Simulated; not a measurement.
# A two-dimensional sheet of PtS₂: a line through an energy map

Method: DFT PBE+D3(BJ), scalar-relativistic, plane waves, PAW.

**1. The structure to begin with**

It takes space group P-3m1 (No. 164, trigonal). Conventional cell: a = 3.541 Å, b = 3.541 Å, c = 30.825 Å, α = 90.00°, β = 90.00°, γ = 120.00°. S (site symmetry 3m) has 3 Pt at 2.38 Å as nearest neighbours. Pt (site symmetry -3m) has 6 S at 2.38 Å as nearest neighbours.

Structure file:

```xyz
3
Lattice="3.5410 0.0000 0.0000 -1.7705 3.0666 0.0000 0.0000 0.0000 30.8255" Properties=species:S:1:pos:R:3 pbc="T T T"
S     1.7705    1.0222   14.1922
Pt    0.0000    0.0000   15.4127
S     0.0000    2.0444   16.6332
```


**2. The scan**

Atoms count from 1 in the order of the input.

The lattice constant and the thickness of a sheet are varied, nothing relaxed.

- lattice constant a of the sheet (both vectors scaled alike): 7 values from 3.400 to 3.683 Å
- thickness: height of S3 above S1, all heights scaled alike: 7 values from 2.354 to 2.613 Å

Nothing else is relaxed. Points are written as (first, second).

**3. The run at (3.541 Å, 2.441 Å)**

The sheet is isolated along c: the input cuts the Coulomb interaction between periodic copies.

File input.yaml:

```yaml
crystal:
  lattice:
    - [3.541, 0.0, 0.0]
    - [-1.7705, 3.0665959548, 0.0]
    - [0.0, 0.0, 30.8254864268]
  atoms:
    - { symbol: S, position: [0.6666666667, 0.3333333333, 0.4604061398] }
    - { symbol: Pt, position: [0.0, 0.0, 0.5] }
    - { symbol: S, position: [0.3333333333, 0.6666666667, 0.5395938602] }
  periodic: [true, true, false]
basis:
  ecutwfc: 420
kpoints:
  mp_grid: { grid: [9, 9, 1] }
hamiltonian:
  xc: pbe
  dispersion: d3bj
scf:
  occupations: { method: gaussian, width: 0.02 }
output:
  forces: true
  stress: true
  eigenvalues: true
```

Run with:

```
> dft run input.yaml --threads 1 --pin off --max-ram 3072MiB --backend cpu --events-out ev --progress --plain --runs-dir out
```

What time and memory should one allow on 1 thread of Arm Neoverse V1, shared host?

About 5.4 s, with a peak of 0.47 GiB.
